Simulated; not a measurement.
# MgB2: a listed cell, distorted in several ways, part 2 of 2

How do energy, forces, pressure and gap of MgB2 change under moves of single atoms, random distortions, swapped elements? Each case is one self-consistent run.

DFT PBE, scalar-relativistic, plane waves, PAW. The steps go on from the part before.

## (6) A single atom displaced

What differs from the listed cell: atom 3 (B) moved by 0.04 Å.

Contents of input.yaml:

```yaml
crystal:
  lattice:
    - [3.0850007055, 0.0, 0.0]
    - [-1.5425003528, 2.6716889817, 0.0]
    - [0.0, 0.0, 3.523]
  atoms:
    - { symbol: Mg, position: [0.0, 0.0, 0.0] }
    - { symbol: B, position: [0.3333333333, 0.6666666667, 0.5] }
    - { symbol: B, position: [0.6812533733, 0.3333333333, 0.5] }
basis:
  ecutwfc: 420
kpoints:
  mp_grid: { grid: [15, 15, 10] }
hamiltonian:
  xc: pbe
scf:
  occupations: { method: gaussian, width: 0.1 }
output:
  forces: true
  stress: true
  eigenvalues: true
```

On the command line:

```console
> dft run input.yaml --threads 1 --pin off --max-ram 1331MiB --backend cpu --events-out ev --progress --plain --runs-dir out
```

Standard output:

```text
Warning: RAYON_NUM_THREADS=1 ignored (pool sized by the plan → 1); use --threads N
Engine: dft, x86_64-unknown-linux-gnu
Pseudopotentials: kind: paw
Pseudopotential: Mg, paw, valence charge 10, recommended cutoff 420 eV (normal), Mg.paw
Pseudopotential: B, paw, valence charge 3, recommended cutoff 420 eV (normal), B.paw
Functional definition: PBE
  parameter kappa = 0.804
  parameter beta = 0.06672455060314922
  exchange = pbe_x(kappa = kappa, mu = beta*pi^2/3)
  correlation = pbe_c(beta = beta)
Crystal: 3 atoms, lattice volume = 29.037 Å³
Basis set: ecut = 420 eV, 563 PW (Γ), exchange–correlation on 48×48×48 points (8 copies of the dense FFT grid, shifted against one another)
Bands: 12, of which v1, the nominal top of the filled ones, is band 8 counted from 1 (7 counted from 0)
Symmetry: 2 space group operations
Space group: Pm (ITA 6), of the structure as read, at distance tolerance 3.1e-5 Å
k-points: 678 of 2250 (time reversal used)
Non-local potential: Mg, projectors of the file, l = 0: 3, l = 1: 2, l = 2: 1
Non-local potential: B, projectors of the file, l = 0: 2, l = 1: 2, l = 2: 1
PAW form: soft (Blöchl's): semilocal exchange-correlation on the pseudo side does not see the compensation charge
PAW one-centre angular grid: Mg, 110 points (default); XC on 64 Gauss nodes
PAW one-centre angular grid: B, 110 points (default); XC on 64 Gauss nodes
Initial density: superposition of atomic densities (neutral atoms: chi_scale 0, normalization atom), corrected by the library's trained network
Initial wavefunctions: pseudopotential atomic-orbital guess
Functional: x = pbe(κ = 0.804, μ = 0.2195149727645171), c = pbe(β = 0.06672455060314922)
SCF iter   1: F=—  HF=-2236.015645 eV  |F-HF|=—  |Δ(HF+E_count)|=         —  Δρ=1.83e-3  dr2=6.96e-4  ethr=1.77e-3  ⟨swp⟩=5.0  Hψ=43183  notcnv=0
preconditioner: auto → none  [metal: Δε(μ)=0.017 eV  Ē_g=11.147 eV  σ=0.100 eV  W_gap=0.10  n_scr=8 (ndim 8)  ℏωp=19.5 eV  f_vac=0.000  D(μ)=0.67/eV (n_scr^D=2)  sad-step TF]
SCF iter   2: F=—  HF=-2236.016324 eV  |F-HF|=—  |Δ(HF+E_count)|=   6.79e-4  Δρ=1.07e-3  dr2=2.61e-4  ethr=4.35e-6  ⟨swp⟩=2.1  Hψ=17239  notcnv=0
SCF iter   3: F=—  HF=-2236.016315 eV  |F-HF|=—  |Δ(HF+E_count)|=   8.44e-6  Δρ=3.59e-4  dr2=1.66e-5  ethr=1.63e-6  ⟨swp⟩=2.0  Hψ=12845  notcnv=0
SCF iter   4: F=—  HF=-2236.016324 eV  |F-HF|=—  |Δ(HF+E_count)|=   9.03e-6  Δρ=1.13e-4  dr2=1.23e-6  ethr=1.04e-7  ⟨swp⟩=2.4  Hψ=12901  notcnv=0
SCF iter   5: F=—  HF=-2236.016324 eV  |F-HF|=—  |Δ(HF+E_count)|=   8.91e-7  Δρ=1.79e-5  dr2=1.26e-7  ethr=7.69e-9  ⟨swp⟩=2.3  Hψ=12651  notcnv=0
SCF iter   6: F=-2236.016324 eV  HF=-2236.016324 eV  |F-HF|=1.89e-8  |Δ(HF+E_count)|=   3.26e-8  Δρ=9.23e-6  dr2=1.48e-8  ethr=6.25e-10  ⟨swp⟩=4.8  Hψ=31566  notcnv=0
SCF 1 converged in 6 iterations: F = -2236.016324 eV  dr2 = 1.48e-8
SCF converged after 6 iterations
Free energy (F): -2236.016324 eV
Harris-Foulkes:  -2236.016324 eV  (|F-HF|=1.89e-8)
Internal energy: -2236.012925 eV  (E = F + TS)
E sigma→0 (E₀):  -2236.014624 eV
Entropy (-TS):   -0.003398 eV (-1.133 meV/atom)
Fermi energy:    9.176760 eV
--- Per-component energies (eV) ---
  E_band       = -293.617940
  E_kinetic    = 173.650334
  E_local      = -1521.389443  (includes V_loc(G=0)·N_el)
  E_nonlocal   = 118.072683
  E_hartree    = 541.514007
  E_xc         = -94.099154
  E_vxc        = -114.848261  (∫ρ·V_xc dr)
  E_paw        = -448.984833  (= ΣΔE_a)
  E_vpaw       = -32.133729  (= ΣTr[D̂ρ^β])
  E_aug_tail   = -0.000013  (compensation charges beyond the density's cutoff)
  E_ewald      = -1004.776506
  E_smearing   = -0.003398  (= −TS)
  E_closure    = -0.000000  (closes the sum)
  Σ components = -2236.016324   (vs F -2236.016324, Δ=0.00e0)
--- Forces (eV/Å), atoms counted from 1 ---
  atom   1  Mg     0.10274279    -0.00409501    -0.00000000
  atom   2  B      0.21462802     0.05378185    -0.00000000
  atom   3  B     -0.31737033    -0.04968727     0.00000000
  max |Σ_I F_I| component: 4.74e-7 eV/Å
--- Stress (GPa, compression-positive) ---
       -1.471397       0.867045       0.000000
        0.867045      -1.731791       0.000000
        0.000000       0.000000       0.472750
  P = ⅓ Tr σ = -0.9101 GPa (-9.101 kbar)
--- Band table (eV; the first three rows and the last of 678) ---
  k-point 0: bands = ["-65.9461", "-32.6954", "-32.6926", "-32.6801", "-3.1887", "6.2976", "9.3028", "9.8573", "10.8931", "15.1742", "15.8572", "17.2907"]
  k-point 1: bands = ["-65.9461", "-32.6954", "-32.6925", "-32.6808", "-3.1022", "5.6311", "9.3352", "9.8929", "11.7596", "15.2011", "15.8883", "17.2791"]
  k-point 2: bands = ["-65.9460", "-32.6953", "-32.6924", "-32.6826", "-2.8532", "4.3620", "9.4210", "9.9861", "13.6295", "15.2741", "15.9729", "17.2484"]
  k-point 677: bands = ["-65.9426", "-32.7313", "-32.7023", "-32.6812", "1.0334", "3.0916", "5.3047", "7.2091", "8.4833", "15.3803", "16.5690", "19.9164"]
```

Wall time 34 s (1 thread of an x86-64 CPU, shared host); peak memory 0.57 GiB.

Sizes of the forces (eV/Å): Mg1 0.10, B2 0.22, B3 0.32.

## (7) A single atom displaced

The change: atom 3 (B) moved by 0.04 Å.

Edit input.yaml of step 6 so:

```diff
@@ -8,3 +8,3 @@
     - { symbol: B, position: [0.3333333333, 0.6666666667, 0.5] }
-    - { symbol: B, position: [0.6812533733, 0.3333333333, 0.5] }
+    - { symbol: B, position: [0.6750883057, 0.3501766112, 0.5] }
 basis:
```

On the command line:

```console
> dft run input.yaml --threads 1 --pin off --max-ram 1331MiB --backend cpu --events-out ev --progress --plain --runs-dir out
```

Standard output:

```text
Warning: RAYON_NUM_THREADS=1 ignored (pool sized by the plan → 1); use --threads N
[... 9 set-up lines as earlier in the session ...]
Crystal: 3 atoms, lattice volume = 29.037 Å³
Basis set: ecut = 420 eV, 563 PW (Γ), exchange–correlation on 48×48×48 points (8 copies of the dense FFT grid, shifted against one another)
Bands: 12, of which v1, the nominal top of the filled ones, is band 8 counted from 1 (7 counted from 0)
Symmetry: 4 space group operations
Space group: Amm2 (ITA 38), of the structure as read, at distance tolerance 3.1e-5 Å
k-points: 384 of 2250 (time reversal used)
[... 8 set-up lines as earlier in the session ...]
SCF iter   1: F=—  HF=-2236.016430 eV  |F-HF|=—  |Δ(HF+E_count)|=         —  Δρ=1.83e-3  dr2=7.20e-4  ethr=1.77e-3  ⟨swp⟩=5.0  Hψ=24485  notcnv=0
preconditioner: auto → none  [metal: Δε(μ)=0.035 eV  Ē_g=11.148 eV  σ=0.100 eV  W_gap=0.19  n_scr=8 (ndim 8)  ℏωp=19.5 eV  f_vac=0.000  D(μ)=0.66/eV (n_scr^D=2)  sad-step TF]
SCF iter   2: F=—  HF=-2236.017066 eV  |F-HF|=—  |Δ(HF+E_count)|=   6.36e-4  Δρ=1.08e-3  dr2=2.73e-4  ethr=4.50e-6  ⟨swp⟩=2.0  Hψ=9730  notcnv=0
SCF iter   3: F=—  HF=-2236.017054 eV  |F-HF|=—  |Δ(HF+E_count)|=   1.24e-5  Δρ=3.67e-4  dr2=1.73e-5  ethr=1.70e-6  ⟨swp⟩=2.0  Hψ=7248  notcnv=0
SCF iter   4: F=—  HF=-2236.017063 eV  |F-HF|=—  |Δ(HF+E_count)|=   8.98e-6  Δρ=1.15e-4  dr2=1.28e-6  ethr=1.08e-7  ⟨swp⟩=2.4  Hψ=7274  notcnv=0
SCF iter   5: F=—  HF=-2236.017062 eV  |F-HF|=—  |Δ(HF+E_count)|=   9.48e-7  Δρ=1.77e-5  dr2=1.20e-7  ethr=7.97e-9  ⟨swp⟩=2.3  Hψ=7109  notcnv=0
SCF iter   6: F=-2236.017062 eV  HF=-2236.017062 eV  |F-HF|=1.93e-8  |Δ(HF+E_count)|=   3.04e-8  Δρ=9.38e-6  dr2=1.45e-8  ethr=6.25e-10  ⟨swp⟩=4.8  Hψ=17998  notcnv=0
SCF 1 converged in 6 iterations: F = -2236.017062 eV  dr2 = 1.45e-8
SCF converged after 6 iterations
Free energy (F): -2236.017062 eV
Harris-Foulkes:  -2236.017062 eV  (|F-HF|=1.93e-8)
Internal energy: -2236.013710 eV  (E = F + TS)
E sigma→0 (E₀):  -2236.015386 eV
Entropy (-TS):   -0.003351 eV (-1.117 meV/atom)
Fermi energy:    9.174232 eV
--- Per-component energies (eV) ---
  E_band       = -293.615321
  E_kinetic    = 173.644448
  E_local      = -1521.386978  (includes V_loc(G=0)·N_el)
  E_nonlocal   = 118.073026
  E_hartree    = 541.515756
  E_xc         = -94.098061
  E_vxc        = -114.846923  (∫ρ·V_xc dr)
  E_paw        = -448.984352  (= ΣΔE_a)
  E_vpaw       = -32.132984  (= ΣTr[D̂ρ^β])
  E_aug_tail   = -0.000013  (compensation charges beyond the density's cutoff)
  E_ewald      = -1004.777536
  E_smearing   = -0.003351  (= −TS)
  E_closure    = 0.000000  (closes the sum)
  Σ components = -2236.017062   (vs F -2236.017062, Δ=0.00e0)
--- Forces (eV/Å), atoms counted from 1 ---
  atom   1  Mg    -0.00000000     0.10691459    -0.00000000
  atom   2  B     -0.00000000     0.17157543    -0.00000000
  atom   3  B      0.00000000    -0.27848943     0.00000000
  max |Σ_I F_I| component: 5.86e-7 eV/Å
--- Stress (GPa, compression-positive) ---
       -0.919096       0.000000       0.000000
        0.000000      -2.335909       0.000000
        0.000000       0.000000       0.496818
  P = ⅓ Tr σ = -0.9194 GPa (-9.194 kbar)
--- Band table (eV; the first three rows and the last of 384) ---
  k-point 0: bands = ["-65.9452", "-32.6945", "-32.6917", "-32.6793", "-3.1892", "6.2974", "9.3016", "9.8560", "10.8940", "15.1715", "15.8606", "17.2889"]
  k-point 1: bands = ["-65.9452", "-32.6945", "-32.6916", "-32.6800", "-3.1027", "5.6309", "9.3333", "9.8928", "11.7599", "15.1986", "15.8916", "17.2773"]
  k-point 2: bands = ["-65.9451", "-32.6943", "-32.6915", "-32.6818", "-2.8537", "4.3619", "9.4185", "9.9867", "13.6296", "15.2718", "15.9757", "17.2467"]
  k-point 383: bands = ["-65.9418", "-32.7250", "-32.7056", "-32.6806", "0.6312", "4.4179", "4.9209", "5.8817", "9.4905", "14.5380", "17.9371", "19.6833"]
```

It took 19 s on 1 thread of an x86-64 CPU, shared host; peak memory 0.46 GiB.

Sizes of the forces (eV/Å): Mg1 0.11, B2 0.17, B3 0.28.

## (8) Substitution of an element, cell strained: B → Tl, first probe

What differs from the listed cell: Tl takes all sites of B, and lengths are scaled by 1.237 as a first guess of the size; strain xx, yy, zz, yz, xz, xy = -0.4, -0.4, -9.4, +0.0, +0.0, +0.0 %.

Contents of input.yaml:

```yaml
crystal:
  lattice:
    - [3.8007057736, 0.0, 0.0]
    - [-1.9003528869, 3.2915077523, 0.0]
    - [0.0, 0.0, 3.9481370331]
  atoms:
    - { symbol: Mg, position: [0.0, 0.0, 0.0] }
    - { symbol: Tl, position: [0.3333333333, 0.6666666667, 0.5] }
    - { symbol: Tl, position: [0.6666666667, 0.3333333333, 0.5] }
basis:
  ecutwfc: 420
kpoints:
  mp_grid: { grid: [6, 6, 4] }
hamiltonian:
  xc: pbe
scf:
  occupations: { method: gaussian, width: 0.1 }
output:
  forces: true
  stress: true
  eigenvalues: true
```

On the command line:

```console
> dft run input.yaml --threads 1 --pin off --max-ram 1331MiB --backend cpu --events-out ev --progress --plain --runs-dir out
```

Standard output:

```text
[... 31 lines left out ...]
SCF 1 converged in 6 iterations: F = -24800.290376 eV  dr2 = 5.47e-9
SCF converged after 6 iterations
Free energy (F): -24800.290376 eV
Harris-Foulkes:  -24800.290376 eV  (|F-HF|=6.04e-10)
Internal energy: -24800.281792 eV  (E = F + TS)
E sigma→0 (E₀):  -24800.286084 eV
Entropy (-TS):   -0.008584 eV (-2.861 meV/atom)
Fermi energy:    17.976631 eV
--- Per-component energies (eV) ---
  E_band       = -118.330040
  E_kinetic    = 782.851749
  E_local      = -2900.552155  (includes V_loc(G=0)·N_el)
  E_nonlocal   = 737.229340
  E_hartree    = 1094.029756
  E_xc         = -502.775296
  E_vxc        = -338.969178  (∫ρ·V_xc dr)
  E_paw        = -20630.448341  (= ΣΔE_a)
  E_vpaw       = -586.946950  (= ΣTr[D̂ρ^β])
  E_aug_tail   = 0.000064  (compensation charges beyond the density's cutoff)
  E_ewald      = -3380.616908
  E_smearing   = -0.008584  (= −TS)
  E_closure    = 0.000000  (closes the sum)
  Σ components = -24800.290376   (vs F -24800.290376, Δ=0.00e0)
--- Forces (eV/Å), atoms counted from 1 ---
  atom   1  Mg     0.00000000     0.00000000     0.00000000
  atom   2  Tl     0.00000000    -0.00000000     0.00000000
  atom   3  Tl     0.00000000     0.00000000     0.00000000
  max |Σ_I F_I| component: 7.40e-17 eV/Å
--- Stress (GPa, compression-positive) ---
      178.467671      -0.000000       0.000000
       -0.000000     178.467671       0.000000
        0.000000       0.000000      26.668692
  P = ⅓ Tr σ = 127.8680 GPa (1278.680 kbar)
--- Band table (eV; the first three rows and the last of 21) ---
  k-point 0: bands = ["-59.4710", "-26.2538", "-26.2135", "-26.2135", "0.2644", "2.0085", "2.0085", "2.2586", "2.2586", "3.0210", "3.0210", "3.9646", "4.9260", "4.9260", "5.1777", "14.4504", "18.8553", "19.3712", "19.3712", "20.9398", "21.7220", "22.0348"]
  k-point 1: bands = ["-59.4710", "-26.2548", "-26.2135", "-26.2135", "0.2826", "2.0115", "2.0115", "2.2212", "2.2212", "3.0260", "3.0260", "4.5294", "4.9070", "4.9070", "5.2691", "11.6805", "20.0654", "20.0654", "21.2405", "22.0886", "22.5269", "22.5305"]
  k-point 2: bands = ["-59.4709", "-26.2558", "-26.2135", "-26.2135", "0.3001", "2.0153", "2.0153", "2.1832", "2.1832", "3.0310", "3.0310", "4.8880", "4.8880", "5.3629", "5.3774", "9.6255", "21.0904", "21.0904", "21.7570", "23.3601", "23.5379", "23.6369"]
  k-point 20: bands = ["-59.4708", "-26.2551", "-26.2158", "-26.2158", "-0.4621", "1.0943", "1.0943", "1.5495", "3.2552", "3.2552", "4.7487", "4.7487", "5.5675", "7.1414", "9.5951", "9.5951", "11.9480", "14.8859", "14.8859", "17.1845", "27.5244", "27.5244"]
```

It took 3.1 s on 1 thread of an x86-64 CPU, shared host; peak memory 0.32 GiB.

## (9) One element swapped, cell strained: B → Tl

Edit input.yaml of step 8 so:

```diff
@@ -12,3 +12,3 @@
 kpoints:
-  mp_grid: { grid: [6, 6, 4] }
+  mp_grid: { grid: [12, 12, 10] }
 hamiltonian:
```

On the command line:

```console
> dft run input.yaml --threads 1 --pin off --max-ram 1331MiB --backend cpu --events-out ev --progress --plain --runs-dir out
```

Standard output:

```text
Warning: RAYON_NUM_THREADS=1 ignored (pool sized by the plan → 1); use --threads N
[... 3 set-up lines as earlier in the session ...]
Pseudopotential: Tl, paw, valence charge 13, recommended cutoff 420 eV (normal), Tl.paw
[... 5 set-up lines as earlier in the session ...]
Crystal: 3 atoms, lattice volume = 49.391 Å³
Basis set: ecut = 420 eV, 961 PW (Γ), exchange–correlation on 54×54×54 points (8 copies of the dense FFT grid, shifted against one another)
Bands: 22, of which v1, the nominal top of the filled ones, is band 18 counted from 1 (17 counted from 0)
[... 1 set-up line as earlier in the session ...]
Space group: P6/mmm (ITA 191), of the structure as read, at distance tolerance 3.7e-5 Å
k-points: 114 of 1440
[... 1 set-up line as earlier in the session ...]
Non-local potential: Tl, projectors of the file, l = 0: 2, l = 1: 2, l = 2: 2, l = 3: 1
[... 2 set-up lines as earlier in the session ...]
PAW one-centre angular grid: Tl, 590 points (default); XC on 64 Gauss nodes
[... 3 set-up lines as earlier in the session ...]
SCF iter   1: F=—  HF=-24800.320888 eV  |F-HF|=—  |Δ(HF+E_count)|=         —  Δρ=6.48e-3  dr2=1.18e-2  ethr=1.77e-3  ⟨swp⟩=6.8  Hψ=13642  notcnv=0
preconditioner: auto → Kerker (q_TF=auto, 2.588 Å⁻¹)  [metal: Δε(μ)=0.008 eV  Ē_g=16.050 eV  σ=0.100 eV  W_gap=0.04  n_scr=20 (ndim 8)  ℏωp=28.0 eV  f_vac=0.000  D(μ)=0.84/eV (n_scr^D=2)]
SCF iter   2: F=—  HF=-24800.318685 eV  |F-HF|=—  |Δ(HF+E_count)|=   2.20e-3  Δρ=3.37e-3  dr2=3.18e-3  ethr=3.29e-5  ⟨swp⟩=2.8  Hψ=5121  notcnv=0  defer=2
SCF iter   3: F=—  HF=-24800.318005 eV  |F-HF|=—  |Δ(HF+E_count)|=   6.80e-4  Δρ=4.41e-4  dr2=9.14e-5  ethr=8.83e-6  ⟨swp⟩=2.0  Hψ=3590  notcnv=0  defer=2
SCF iter   4: F=—  HF=-24800.318026 eV  |F-HF|=—  |Δ(HF+E_count)|=   2.07e-5  Δρ=1.27e-4  dr2=1.08e-5  ethr=2.54e-7  ⟨swp⟩=2.6  Hψ=4297  notcnv=0  defer=2
SCF iter   5: F=—  HF=-24800.318022 eV  |F-HF|=—  |Δ(HF+E_count)|=   3.32e-6  Δρ=3.83e-5  dr2=1.49e-6  ethr=3.01e-8  ⟨swp⟩=2.0  Hψ=4502  notcnv=0  defer=2
SCF iter   6: F=-24800.318022 eV  HF=-24800.318022 eV  |F-HF|=3.42e-8  |Δ(HF+E_count)|=   4.40e-7  Δρ=1.44e-5  dr2=9.29e-8  ethr=2.78e-10  ⟨swp⟩=7.2  Hψ=14210  notcnv=0
SCF 1 converged in 6 iterations: F = -24800.318022 eV  dr2 = 9.29e-8
SCF converged after 6 iterations
Free energy (F): -24800.318022 eV
Harris-Foulkes:  -24800.318022 eV  (|F-HF|=3.42e-8)
Internal energy: -24800.313823 eV  (E = F + TS)
E sigma→0 (E₀):  -24800.315922 eV
Entropy (-TS):   -0.004199 eV (-1.400 meV/atom)
Fermi energy:    17.732299 eV
--- Per-component energies (eV) ---
  E_band       = -118.570816
  E_kinetic    = 782.841406
  E_local      = -2900.348753  (includes V_loc(G=0)·N_el)
  E_nonlocal   = 737.200484
  E_hartree    = 1093.876251
  E_xc         = -502.728990
  E_vxc        = -338.915061  (∫ρ·V_xc dr)
  E_paw        = -20630.537377  (= ΣΔE_a)
  E_vpaw       = -587.090923  (= ΣTr[D̂ρ^β])
  E_aug_tail   = 0.000064  (compensation charges beyond the density's cutoff)
  E_ewald      = -3380.616908
  E_smearing   = -0.004199  (= −TS)
  E_closure    = -0.000000  (closes the sum)
  Σ components = -24800.318022   (vs F -24800.318022, Δ=0.00e0)
--- Forces (eV/Å), atoms counted from 1 ---
  atom   1  Mg     0.00000000     0.00000000     0.00000000
  atom   2  Tl    -0.00000000    -0.00000000     0.00000000
  atom   3  Tl     0.00000000     0.00000000     0.00000000
  max |Σ_I F_I| component: 1.11e-16 eV/Å
--- Stress (GPa, compression-positive) ---
      176.910128      -0.000000       0.000000
       -0.000000     176.910128       0.000000
        0.000000       0.000000      28.850297
  P = ⅓ Tr σ = 127.5569 GPa (1275.569 kbar)
--- Band table (eV; the first three rows and the last of 114) ---
  k-point 0: bands = ["-59.4855", "-26.2680", "-26.2283", "-26.2283", "0.2576", "1.9972", "1.9972", "2.2585", "2.2585", "3.0097", "3.0097", "3.9700", "4.9260", "4.9260", "5.1835", "14.4511", "18.8600", "19.3704", "19.3704", "20.9305", "21.7224", "22.0331"]
  k-point 1: bands = ["-59.4855", "-26.2682", "-26.2283", "-26.2283", "0.2612", "1.9977", "1.9977", "2.2514", "2.2514", "3.0106", "3.0106", "4.0657", "4.9224", "4.9224", "5.2007", "13.7325", "19.4890", "19.4890", "19.7084", "21.0052", "21.7781", "22.1138"]
  k-point 2: bands = ["-59.4855", "-26.2687", "-26.2283", "-26.2283", "0.2704", "1.9991", "1.9991", "2.2327", "2.2327", "3.0130", "3.0130", "4.3412", "4.9129", "4.9129", "5.2463", "12.3723", "19.8278", "19.8278", "21.0508", "21.6121", "21.9527", "22.3529"]
  k-point 113: bands = ["-59.4853", "-26.2693", "-26.2305", "-26.2305", "-0.4737", "1.0852", "1.0852", "1.5493", "3.2553", "3.2553", "4.7499", "4.7499", "5.5678", "7.1300", "9.5908", "9.5908", "11.9392", "14.8924", "14.8924", "17.1843", "27.5273", "27.5273"]
```

It took 13 s on 1 thread of an x86-64 CPU, shared host; peak memory 0.4 GiB.

## (10) Results

The summary covers parts 1 to 2.

```
step                                         case  energy (meV/atom)  pressure (GPa)  largest force (eV/Å)  gap on the mesh (eV)
   2       random moves and strain, cell strained               +0.0            17.2                  0.95                  0.00
   4  one element swapped, cell strained: Mg → Ca                n/a             3.1                  0.00                  0.00
   5       random moves and strain, cell strained              +30.5           -16.5                  0.23                  0.00
   6                      a single atom displaced             -58.3*            -0.9                  0.32                  0.00
   7                      a single atom displaced             -58.6*            -0.9                  0.28                  0.00
   9   one element swapped, cell strained: B → Tl                n/a           127.6                  0.00                  0.00
```

Energies are counted from step 2, with the smearing taken to zero; a star marks another k mesh, which can shift energies by itself, so starred rows don't rank against the others. Other atoms or functionals have another zero of energy (n/a). A gap of 0.00 means none on the mesh at this level.

What this shows: Among the distorted cells of the listed formula and level the largest force, 0.95 eV/Å, acts on B3 in step 2. The pressure is 17.2 GPa in the smallest cell and -16.5 GPa in the largest; between them shape and moved atoms count too. The distorted cells of the listed formula and level show no gap on the mesh. Spin-orbit coupling is left out for Tl.
